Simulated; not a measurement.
# BeRhS3: a trial structure relaxed

Where does this trial cell of BeRhS3 go when cell and atoms are let free?

Method: DFT PBE, scalar-relativistic, plane waves, PAW.

## 1. The starting structure

The structure is cubic, space group Pm-3m (No. 221). Conventional cell: a = 4.347 Å, b = 4.347 Å, c = 4.347 Å, α = 90.00°, β = 90.00°, γ = 90.00°. Be (site symmetry m-3m) is surrounded by 12 S at 3.07 Å. Rh (site symmetry m-3m) has 6 S at 2.17 Å in its first shell of neighbours. S (site symmetry 4/mmm) has 2 Rh at 2.17 Å and 4 Be at 3.07 Å in its first shell of neighbours.

As a file:

```cif
data_structure
_symmetry_space_group_name_H-M 'Pm-3m'
_symmetry_Int_Tables_number 221
_cell_length_a 4.3467
_cell_length_b 4.3467
_cell_length_c 4.3467
_cell_angle_alpha 90.000
_cell_angle_beta 90.000
_cell_angle_gamma 90.000
_cell_volume 82.13
loop_
_atom_site_label
_atom_site_type_symbol
_atom_site_symmetry_multiplicity
_atom_site_Wyckoff_symbol
_atom_site_fract_x
_atom_site_fract_y
_atom_site_fract_z
_atom_site_occupancy
Be1 Be 1 a 0.00000 0.00000 0.00000 1
Rh1 Rh 1 b 0.50000 0.50000 0.50000 1
S1 S 3 c 0.00000 0.50000 0.50000 1
```

A structure generator made this guess: species swapped into a database cell of EuRh3C (Pm-3m, No. 221), with Be on the Eu sites, S on the Rh sites and Rh on the C sites. The dimensions are guesses.

## 2. A first look at the guess

Contents of input.yaml:

```yaml
crystal:
  lattice:
    - [4.34672271, 0.0, 0.0]
    - [0.0, 4.34672271, 0.0]
    - [0.0, 0.0, 4.34672271]
  atoms:
    - { symbol: Be, position: [0.0, 0.0, 0.0] }
    - { symbol: Rh, position: [0.5, 0.5, 0.5], spin: 1.0 }
    - { symbol: S, position: [0.0, 0.5, 0.5] }
    - { symbol: S, position: [0.5, 0.5, 0.0] }
    - { symbol: S, position: [0.5, 0.0, 0.5] }
basis:
  ecutwfc: 420
kpoints:
  mp_grid: { grid: [4, 4, 4] }
hamiltonian:
  xc: pbe
scf:
  occupations: { method: gaussian, width: 0.1 }
  lower_state_search: "off"
output:
  forces: true
  stress: true
  eigenvalues: true
  populations: true
magnetization:
  spin_polarized: true
```

Started as:

```console
dft run input.yaml --threads 1 --pin off --max-ram 2560MiB --backend cpu --events-out ev --progress --plain --runs-dir out
```

Output, shortened:

```text
[...]
SCF converged after 18 iterations
Magnetization: 0.0000 μB (18.5000 up, 18.5000 down)
Absolute magnetization: 0.0000 μB (∫|ρ↑−ρ↓|, with the PAW one-centre terms)
Spin contamination: 0.0000 ħ² per cell (⟨S²⟩ above its minimum at these occupations)
Per-site moments (μB) at R_I (Å): [(7.053184827673191e-6, 1.267858805473659), (1.1220734820165054e-5, 0.8965115589375), (2.475517935790329e-6, 0.8965115589375), (2.475517935874476e-6, 0.8965115589375), (2.475517935612554e-6, 0.8965115589375)]
Free energy (F): -9196.683152 eV
[...]
E sigma→0 (E₀):  -9196.664535 eV
Entropy (-TS):   -0.037235 eV (-7.447 meV/atom)
Fermi energy:    9.144184 eV
[...]
--- Forces (eV/Å), atoms counted from 1 ---
  atom   1  Be    -0.00000000     0.00000000     0.00000000
  atom   2  Rh     0.00000000    -0.00000000     0.00000000
  atom   3  S      0.00000000    -0.00000000     0.00000000
  atom   4  S      0.00000000    -0.00000000     0.00000000
  atom   5  S      0.00000000    -0.00000000    -0.00000000
[...]
--- Stress (GPa, compression-positive) ---
       22.936904      -0.000000       0.000000
       -0.000000      22.936904       0.000000
        0.000000       0.000000      22.936904
  P = ⅓ Tr σ = 22.9369 GPa (229.369 kbar)
--- Band table (eV; the first three rows and the last of 20) ---
  k-point 0 ↑: bands = ["-70.3502", "-38.3561", "-38.3561", "-38.3561", "-5.9166", "-3.7019", "-3.7019", "3.9836", "3.9836", "3.9836", "5.2834", "5.2834", "5.2834", "7.7009", "7.7009", "7.8629", "7.8629", "7.8629", "8.0635", "8.6607", "8.6607", "8.6607", "14.5646", "14.5646"]
[...]
--- Löwdin populations: 5 sites ---
  site symbol       q [e]    m [muB]
     0     Be      0.9436     0.0000
     1     Rh     16.5688     0.0000
     2      S      6.3174     0.0000
     3      S      6.3174     0.0000
     4      S      6.3174     0.0000
  spilling = 0.014467 (of n_electrons = 37.000000)
```

Run time: 4.4 s. Hardware: 1 thread of AMD EPYC 7B13 (Zen 3), shared host; peak memory 0.4 GiB.

By site:

```tsv
atom	Löwdin electrons
Be1	0.94
Rh2	16.57
S3	6.32
S4	6.32
S5	6.32
```

The Löwdin counts miss 0.53 of the 37 electrons, which the atomic orbitals do not span, so they are no charges.

From the probe: pressure 22.9 GPa, largest force 0.00 eV/Å, gap on this mesh none (metal). A cheap, loose relaxation comes first.

## 3. Rough relaxation on the coarse mesh

input.yaml, as its differences from that of step 2:

```diff
@@ -27 +27,6 @@
   spin_polarized: true
+relax:
+  adjacent_minimum: "off"
+  f_tol: 0.04
+  max_steps: 70
+  cell: { stress_tol: 0.4 }
```

Started as:

```console
dft run input.yaml --threads 1 --pin off --max-ram 2560MiB --backend cpu --events-out ev --progress --plain --runs-dir out
```

Output:

```text
Warning: RAYON_NUM_THREADS=1 ignored (pool sized by the plan → 1); use --threads N
Engine: dft, x86_64-unknown-linux-gnu
Pseudopotentials: kind: paw
Pseudopotential: Be, paw, valence charge 2, recommended cutoff 420 eV (normal), Be.paw
Pseudopotential: Rh, paw, valence charge 17, recommended cutoff 420 eV (normal), Rh.paw
Pseudopotential: S, paw, valence charge 6, recommended cutoff 420 eV (normal), S.paw
Functional definition: PBE
  parameter kappa = 0.804
  parameter beta = 0.06672455060314922
  exchange = pbe_x(kappa = kappa, mu = beta*pi^2/3)
  correlation = pbe_c(beta = beta)
Crystal: 5 atoms, lattice volume = 82.127 Å³
Basis set: ecut = 420 eV, 1575 PW (Γ), exchange–correlation on 60×60×60 points (8 copies of the dense FFT grid, shifted against one another)
Bands: 24, of which v1, the nominal top of the filled ones, is band 19 counted from 1 (18 counted from 0)
Symmetry: 48 space group operations
Space group: Pm-3m (ITA 221), of the structure as read, at distance tolerance 4.3e-5 Å
Magnetic group: BNS 221.92 (UNI 1594), of the structure as read, at distance tolerance 4.3e-5 Å
k-points: 10 of 64
Non-local potential: Be, projectors of the file, l = 0: 2, l = 1: 2, l = 2: 1
Non-local potential: Rh, projectors of the file, l = 0: 3, l = 1: 2, l = 2: 2, l = 3: 1
Non-local potential: S, projectors of the file, l = 0: 2, l = 1: 2, l = 2: 2
PAW form: soft (Blöchl's): semilocal exchange-correlation on the pseudo side does not see the compensation charge
PAW one-centre angular grid: Be, 110 points (default); XC on 64 Gauss nodes
PAW one-centre angular grid: Rh, 590 points (default); XC on 64 Gauss nodes
PAW one-centre angular grid: S, 110 points (default); XC on 64 Gauss nodes
Starting moments: Σ|m| = 1 μB on 1 of 5 sites
Initial wavefunctions: pseudopotential atomic-orbital guess
Functional: x = pbe(κ = 0.804, μ = 0.2195149727645171), c = pbe(β = 0.06672455060314922)
SCF iter   1: F=—  HF=-9198.924985 eV  |F-HF|=—  |Δ(HF+E_count)|=         —  Δρ=7.93e-2 (↑7.93e-2 ↓4.36e-2)  dr2=1.71e1  dr2_m=3.37e-1  M=0.260 μB ∫|m|=0.379 μB  β_m=0.30  ethr=3.10e-3  ⟨swp⟩=5.5  Hψ=2196  notcnv=0
preconditioner: auto → Kerker (q_TF=auto, 2.389 Å⁻¹)  [metal: Δε(μ)=0.060 eV  Ē_g=8.439 eV  σ=0.100 eV  W_gap=0.32  n_scr=18 (ndim 8)  ℏωp=22.1 eV  f_vac=0.000  D(μ)=3.57/eV (n_scr^D=26)]
spin=Collinear: Kerker preconditioning applied to the charge; magnetization (m = ρ↑ − ρ↓) channel mixes plain (no charge-response kernel on spin).
SCF iter   2: F=—  HF=-9196.791748 eV  |F-HF|=—  |Δ(HF+E_count)|=    2.13e0  Δρ=2.13e-2 (↑1.72e-2 ↓2.13e-2)  dr2=7.48e-1  dr2_m=1.08e-1  M=0.611 μB ∫|m|=0.619 μB  β_m=0.30  ethr=3.10e-3  ⟨swp⟩=2.8  Hψ=1119  notcnv=0  defer=12
SCF iter   3: F=—  HF=-9196.737384 eV  |F-HF|=—  |Δ(HF+E_count)|=   5.44e-2  Δρ=1.65e-2 (↑1.22e-2 ↓1.65e-2)  dr2=4.44e-1  dr2_m=6.75e-2  M=0.588 μB ∫|m|=0.595 μB  β_m=0.30  ethr=2.02e-3  ⟨swp⟩=1.5  Hψ=572  notcnv=0  defer=9
SCF iter   4: F=—  HF=-9196.676362 eV  |F-HF|=—  |Δ(HF+E_count)|=   6.10e-2  Δρ=9.14e-3 (↑9.14e-3 ↓5.82e-3)  dr2=3.00e-2  dr2_m=3.84e-2  M=0.614 μB ∫|m|=0.614 μB  β_m=0.30  ethr=1.20e-3  ⟨swp⟩=2.6  Hψ=743  notcnv=0  defer=9
SCF iter   5: F=—  HF=-9196.674603 eV  |F-HF|=—  |Δ(HF+E_count)|=   1.76e-3  Δρ=6.26e-3 (↑5.24e-3 ↓6.26e-3)  dr2=8.19e-3  dr2_m=2.36e-2  M=0.609 μB ∫|m|=0.609 μB  β_m=0.30  ethr=8.12e-5  ⟨swp⟩=2.0  Hψ=838  notcnv=0  defer=11
SCF iter   6: F=—  HF=-9196.674931 eV  |F-HF|=—  |Δ(HF+E_count)|=   3.28e-4  Δρ=4.50e-3 (↑4.50e-3 ↓4.46e-3)  dr2=4.50e-4  dr2_m=1.49e-2  M=0.592 μB ∫|m|=0.592 μB  β_m=0.30  ethr=2.21e-5  ⟨swp⟩=2.2  Hψ=784  notcnv=0  defer=9
Mixer restart at iter 6: flushing history
spin-set hold released at iteration 6 (site moments contracting): the magnetisation degrees of freedom join the quasi-Newton model from the next iteration; the mixer history was flushed
SCF iter   7: F=—  HF=-9196.677073 eV  |F-HF|=—  |Δ(HF+E_count)|=   2.14e-3  Δρ=3.68e-3 (↑3.68e-3 ↓3.54e-3)  dr2=2.60e-4  dr2_m=9.71e-3  M=0.576 μB ∫|m|=0.576 μB  β_m=0.53  ethr=1.22e-6  ⟨swp⟩=2.3  Hψ=709  notcnv=0  defer=9
SCF iter   8: F=—  HF=-9196.681183 eV  |F-HF|=—  |Δ(HF+E_count)|=   4.11e-3  Δρ=1.43e-3 (↑8.37e-4 ↓1.43e-3)  dr2=5.54e-4  dr2_m=9.52e-4  M=0.500 μB ∫|m|=0.500 μB  β_m=0.69  ethr=7.02e-7  ⟨swp⟩=2.4  Hψ=874  notcnv=0  defer=9
SCF iter   9: F=—  HF=-9196.681671 eV  |F-HF|=—  |Δ(HF+E_count)|=   4.88e-4  Δρ=8.16e-4 (↑8.16e-4 ↓6.06e-4)  dr2=1.12e-4  dr2_m=3.70e-4  M=0.454 μB ∫|m|=0.454 μB  β_m=0.85  ethr=7.02e-7  ⟨swp⟩=1.6  Hψ=641  notcnv=0  defer=9
SCF iter  10: F=—  HF=-9196.682167 eV  |F-HF|=—  |Δ(HF+E_count)|=   4.96e-4  Δρ=6.29e-4 (↑4.94e-4 ↓6.29e-4)  dr2=5.07e-5  dr2_m=2.32e-4  M=0.395 μB ∫|m|=0.395 μB  β_m=0.55  ethr=3.03e-7  ⟨swp⟩=2.1  Hψ=838  notcnv=0  defer=9
SCF iter  11: F=—  HF=-9196.682850 eV  |F-HF|=—  |Δ(HF+E_count)|=   6.82e-4  Δρ=3.70e-4 (↑3.43e-4 ↓3.70e-4)  dr2=2.12e-5  dr2_m=9.22e-5  M=0.270 μB ∫|m|=0.270 μB  β_m=0.59  ethr=1.37e-7  ⟨swp⟩=2.5  Hψ=876  notcnv=0  defer=9
SCF iter  12: F=—  HF=-9196.683035 eV  |F-HF|=—  |Δ(HF+E_count)|=   1.85e-4  Δρ=1.59e-4 (↑1.42e-4 ↓1.59e-4)  dr2=1.78e-5  dr2_m=1.43e-5  M=0.119 μB ∫|m|=0.119 μB  β_m=0.90  ethr=5.72e-8  ⟨swp⟩=3.1  Hψ=1096  notcnv=0  defer=9
SCF iter  13: F=—  HF=-9196.683142 eV  |F-HF|=—  |Δ(HF+E_count)|=   1.07e-4  Δρ=4.34e-5 (↑3.86e-5 ↓4.34e-5)  dr2=1.56e-6  dr2_m=1.11e-6  M=0.021 μB ∫|m|=0.021 μB  β_m=0.95  ethr=4.82e-8  ⟨swp⟩=3.4  Hψ=1121  notcnv=0  defer=9
SCF iter  14: F=—  HF=-9196.683149 eV  |F-HF|=—  |Δ(HF+E_count)|=   6.56e-6  Δρ=2.39e-5 (↑2.07e-5 ↓2.39e-5)  dr2=5.16e-8  dr2_m=3.70e-7  M=0.012 μB ∫|m|=0.012 μB  β_m=0.98  ethr=2.70e-10  ⟨swp⟩=6.2  Hψ=2379  notcnv=0
iter 15 did not close the SCF: its close was put off for a magnetic moment that had not settled (scf_convergence_deferred on its scf_iter line)
SCF iter  15: F=-9196.683152 eV  HF=-9196.683152 eV  |F-HF|=8.50e-8  |Δ(HF+E_count)|=   3.29e-6  Δρ=8.42e-6 (↑8.42e-6 ↓6.98e-6)  dr2=1.98e-8  dr2_m=4.12e-8  M=0.005 μB ∫|m|=0.005 μB  β_m=0.99  ethr=1.39e-10  ⟨swp⟩=6.5  Hψ=2102  notcnv=0
iter 16 did not close the SCF: its close was put off for a magnetic moment that had not settled (scf_convergence_deferred on its scf_iter line)
SCF iter  16: F=-9196.683152 eV  HF=-9196.683152 eV  |F-HF|=7.34e-9  |Δ(HF+E_count)|=   3.56e-7  Δρ=2.40e-6 (↑2.22e-6 ↓2.40e-6)  dr2=3.61e-9  dr2_m=3.29e-9  M=0.001 μB ∫|m|=0.001 μB  β_m=0.99  ethr=5.34e-11  ⟨swp⟩=2.3  Hψ=1797  notcnv=0
iter 17 did not close the SCF: its close was put off for a magnetic moment that had not settled (scf_convergence_deferred on its scf_iter line)
SCF iter  17: F=-9196.683152 eV  HF=-9196.683152 eV  |F-HF|=2.67e-9  |Δ(HF+E_count)|=   3.07e-8  Δρ=9.23e-7 (↑8.04e-7 ↓9.23e-7)  dr2=3.31e-9  dr2_m=1.18e-10  M=-0.000 μB ∫|m|=0.000 μB  β_m=1.00  ethr=9.74e-12  ⟨swp⟩=1.6  Hψ=1478  notcnv=0
SCF iter  18: F=-9196.683152 eV  HF=-9196.683152 eV  |F-HF|=2.91e-11  |Δ(HF+E_count)|=  3.07e-10  Δρ=1.30e-7 (↑1.30e-7 ↓1.20e-7)  dr2=6.75e-11  dr2_m=2.84e-12  M=0.000 μB ∫|m|=0.000 μB  ethr=8.95e-12  ⟨swp⟩=1.0  Hψ=1246  notcnv=0
WARN: the starting moments were not kept: the SCF closed with an absolute magnetisation of 3.6e-5 μB, where they sum to 1 μB in size (1 site). That is at most 0.1 of that sum. Measured as dr2_m measures the in/out step, that magnetisation stands 1.4e-10 eV from none, at or under the dr2_threshold of 1.0e-7 eV: it is no larger than a step whose dr2_m would equal this threshold. The system may hold no moment; this SCF shows only that its start led to no more than that. To try another start: raise the starting moments (crystal.atoms[].spin, magnetization.per_species, magnetization.initial_magnetization, or on a non-collinear deck that types none of these the spinor_matrix: blocks that start its atoms; where the total moment is fixed, keep their sum and leave initial_magnetization as it is; typed ones take the place of any that the run laid by itself, positive ones on a crystal's lanthanoids without a Hubbard term where scf.initial_density.shell_occupations: [] is typed) or, if the notice of its spin-set hold's release reads "site moments contracting" or "site moments show no strong build", lengthen the hold (scf.mixing.spin_hold: { on: { confirm: 4 } }). Each may lead to a state that holds a moment. A second SCF, from the converged charge density, with the starting moments and any scf.initial_density.shell_occupations laid on it anew, would have followed, and was not run: the deck does not ask for one (magnetization.retry_lost_moments is false, the default). To let it run, set magnetization.retry_lost_moments: true and run the deck again, where that key's refused combinations let it; where memory then withholds it, that run's warning says so.
SCF 1 converged in 18 iterations: F = -9196.683152 eV  dr2 = 6.75e-11
relax step   1: F+E_penalty+E_count = -9196.68315240 eV  Δ(F+E_penalty+E_count) = +0.000e0 eV  max|allowed force component| = 5.517e-28 eV/Å  Δτ_max = 0.0000 Å  P = +22.937 GPa  Ω = 82.127 Å³  (18 SCF iters, dr2 threshold 1.00e-7 eV, accepted)
[... 25 lines left out ...]
relax step   2: F+E_penalty+E_count = -9197.65540117 eV  Δ(F+E_penalty+E_count) = -9.722e-1 eV  max|allowed force component| = 1.212e-29 eV/Å  Δτ_max = 0.0000 Å  P = +3.956 GPa  Ω = 94.733 Å³  energy of the carried Pulay correction = -3.109e-3 eV  (12 SCF iters, dr2 threshold 5.00e-7 eV, accepted)
[... 21 lines left out ...]
relax step   3: F+E_penalty+E_count = -9197.70141149 eV  Δ(F+E_penalty+E_count) = -4.601e-2 eV  max|allowed force component| = 2.966e-29 eV/Å  Δτ_max = 0.0000 Å  P = +0.918 GPa  Ω = 97.859 Å³  energy of the carried Pulay correction = -3.813e-3 eV  (10 SCF iters, dr2 threshold 5.00e-7 eV, accepted)
[... 20 lines left out ...]
relax step   4: F+E_penalty+E_count = -9197.70418073 eV  Δ(F+E_penalty+E_count) = -2.769e-3 eV  max|allowed force component| = 5.643e-29 eV/Å  Δτ_max = 0.0000 Å  P = +0.061 GPa  Ω = 98.844 Å³  energy of the carried Pulay correction = -4.030e-3 eV  (10 SCF iters, dr2 threshold 5.00e-7 eV, accepted)
[... 13 lines left out ...]
relax step   5: F+E_penalty+E_count = -9197.71032847 eV  Δ(F+E_penalty+E_count) = -6.148e-3 eV  max|allowed force component| = 1.603e-28 eV/Å  Δτ_max = 0.0000 Å  P = +0.137 GPa  Ω = 98.844 Å³  stress off target by 1.37e-1 GPa  SCF on the basis re-selected at this cell (its energy is not comparable with the rows above)  (6 SCF iters)
basis re-selected at this cell: Δ(F+E_penalty+E_count) = -6.148e-3 eV, ΔP = +0.076 GPa vs the last step (what re-selecting the basis moved, of the pressure what is left beyond the Pulay correction that the steps carried, after the strain that the cell walked since its last selection, with what the two solves' SCF thresholds leave and, on support functions, any second-order correction that the steps lacked; it is no measure of the basis error at this ecutwfc). The dense FFT grid was sized anew with the basis: this SCF ran on 32×32×32 points, the steps before it on 30×30×30, so part of this shift can come from that change (see relax.cell in the input reference). This SCF's stress stands 1.37e-1 GPa from its target on what of the cell is left free (relax.cell.stress_tol is 4.00e-1 GPa) and its largest allowed force component is 1.60e-28 eV/Å (relax.f_tol is 4.00e-2 eV/Å): within both
SCF converged after 6 iterations
Magnetization: -0.0000 μB (18.5000 up, 18.5000 down)
Absolute magnetization: 0.0000 μB (∫|ρ↑−ρ↓|, with the PAW one-centre terms)
Spin contamination: 0.0000 ħ² per cell (⟨S²⟩ above its minimum at these occupations)
Per-site moments (μB) at R_I (Å): [(1.8028102339455942e-6, 1.3486305994200365), (-1.0091919517699171e-5, 0.9536258421655863), (-4.127593255177959e-6, 0.9536258421655863), (-4.1275932549942815e-6, 0.9536258421655863), (-4.127593255262163e-6, 0.9536258421655863)]
Free energy (F): -9197.710328 eV
Harris-Foulkes:  -9197.710328 eV  (|F-HF|=5.09e-11)
Internal energy: -9197.676465 eV  (E = F + TS)
E sigma→0 (E₀):  -9197.693397 eV
Entropy (-TS):   -0.033863 eV (-6.773 meV/atom)
Fermi energy:    6.524008 eV
--- Per-component energies (eV) ---
  E_band       = -334.261336
  E_kinetic    = 903.000060
  E_local      = -3885.345049  (includes V_loc(G=0)·N_el)
  E_nonlocal   = 446.135508
  E_hartree    = 1521.294230
  E_xc         = -526.348031
  E_vxc        = -553.094660  (∫ρ·V_xc dr)
  E_paw        = -5447.147445  (= ΣΔE_a)
  E_vpaw       = -287.545892  (= ΣTr[D̂ρ^β])
  E_aug_tail   = 0.000860  (compensation charges beyond the density's cutoff)
  E_ewald      = -2209.266598
  E_smearing   = -0.033863  (= −TS)
  E_closure    = 0.000000  (closes the sum)
  Σ components = -9197.710328   (vs F -9197.710328, Δ=0.00e0)
--- Forces (eV/Å), atoms counted from 1 ---
  atom   1  Be    -0.00000000    -0.00000000     0.00000000
  atom   2  Rh    -0.00000000    -0.00000000    -0.00000000
  atom   3  S      0.00000000    -0.00000000     0.00000000
  atom   4  S     -0.00000000     0.00000000     0.00000000
  atom   5  S     -0.00000000    -0.00000000    -0.00000000
  max |Σ_I F_I| component: 2.08e-28 eV/Å
--- Stress (GPa, compression-positive) ---
        0.137299      -0.000000       0.000000
       -0.000000       0.137299      -0.000000
        0.000000      -0.000000       0.137299
  P = ⅓ Tr σ = 0.1373 GPa (1.373 kbar)
--- Band table (eV; the first three rows and the last of 20) ---
  k-point 0 ↑: bands = ["-72.2582", "-40.1866", "-40.1866", "-40.1866", "-7.2227", "-5.4788", "-5.4788", "2.3268", "2.3268", "2.3268", "3.8106", "3.8106", "3.8106", "5.3397", "5.3397", "5.5039", "5.5673", "5.5673", "5.5673", "6.1013", "6.1013", "6.1013", "11.3211", "11.3211"]
  k-point 1 ↑: bands = ["-72.2582", "-40.1874", "-40.1866", "-40.1866", "-6.9863", "-5.5277", "-5.4609", "1.3726", "2.4205", "2.4205", "3.3805", "3.3805", "3.8216", "3.8848", "5.2226", "5.3829", "5.9164", "5.9164", "6.3200", "6.3200", "6.6672", "7.3626", "10.3878", "10.7802"]
  k-point 2 ↑: bands = ["-72.2582", "-40.1882", "-40.1865", "-40.1865", "-6.6843", "-5.6344", "-5.4428", "0.6813", "2.5879", "2.5879", "2.9857", "2.9857", "3.1450", "3.8328", "4.9724", "5.3686", "6.0532", "6.0532", "6.6363", "6.6363", "7.7663", "8.0283", "9.3225", "10.4090"]
  k-point 9 ↓: bands = ["-72.2581", "-40.1882", "-40.1882", "-40.1882", "-5.4539", "-5.4539", "-5.4539", "0.0541", "0.8932", "0.8932", "1.2864", "1.2864", "1.2864", "5.3257", "6.0776", "6.0776", "6.0776", "7.0933", "7.0933", "7.0933", "11.6895", "11.6895", "11.6895", "11.8869"]
--- Relaxed structure (4 steps of the walk, 4 accepted, 1 SCFs on fresh bases) ---
  F+E_penalty+E_count = -9197.71032847 eV   max|allowed force component| = 1.603e-28 eV/Å   (the final SCF, on the basis selected at the relaxed cell)
  cell:  # Å, volume = 98.8444 Å³
    - [4.623640446863449, 1.4765462906968807e-33, 7.703719777548943e-34]
    - [1.4765462906968807e-33, 4.623640446863449, 6.419766481290786e-35]
    - [3.5950692295228405e-33, 6.419766481290786e-35, 4.623640446863449]
  atoms:
    - { symbol: Be, position: [-1.0456601379940692e-33, 1.476921098860591e-34, 2.0086126944490243e-34] }
    - { symbol: Rh, position: [0.49999999999999994, 0.49999999999999994, 0.49999999999999994] }
    - { symbol: S, position: [2.4398736553160875e-33, 0.49999999999999994, 0.49999999999999994] }
    - { symbol: S, position: [0.49999999999999994, 0.49999999999999994, 2.3630737581714188e-35] }
    - { symbol: S, position: [0.49999999999999994, 3.8399948570341933e-34, 0.49999999999999994] }
--- Löwdin populations: 5 sites ---
  site symbol       q [e]    m [muB]
     0     Be      1.0012     0.0000
     1     Rh     16.5408    -0.0000
     2      S      6.3436    -0.0000
     3      S      6.3436    -0.0000
     4      S      6.3436    -0.0000
  spilling = 0.011549 (of n_electrons = 37.000000)
```

Run time: 15 s. Hardware: 1 thread of AMD EPYC 7B13 (Zen 3), shared host; peak memory 0.43 GiB.

The steps of the relaxation:

| step | energy from step 1 (eV/cell) | largest force component (eV/Å) | pressure (GPa) | volume (Å³) |
| --- | --- | --- | --- | --- |
| 1 | 0.0000 | 0.0000 | 22.94 | 82.13 |
| 2 | -0.9722 | 0.0000 | 3.96 | 94.73 |
| 3 | -1.0183 | 0.0000 | 0.92 | 97.86 |
| 4 | -1.0210 | 0.0000 | 0.06 | 98.84 |
| 5 | -1.0272 | 0.0000 | 0.14 | 98.84 |

Step 1 is the start. Step 5 repeats the geometry before it on a plane-wave basis chosen anew for that cell, so its energy need not be comparable with the rows above.

|  | before | after | change |
| --- | --- | --- | --- |
| a (Å) | 4.347 | 4.624 | +6.4 % |
| b (Å) | 4.347 | 4.624 | +6.4 % |
| c (Å) | 4.347 | 4.624 | +6.4 % |
| volume (Å³/atom) | 16.43 | 19.77 | +20.4 % |
| shortest distance (Å) | 2.173 | 2.312 | +6.4 % |
| space group (0.01 Å) | Pm-3m | Pm-3m | same |

The run keeps the 48 symmetry operations of the start, so it could not have lowered the symmetry.

By site:

```tsv
atom	Löwdin electrons
Be1	1.00
Rh2	16.54
S3	6.34
S4	6.34
S5	6.34
```

The Löwdin counts miss 0.43 of the 37 electrons, which the atomic orbitals do not span, so they are no charges.

(Continued in part 2 of 2.)
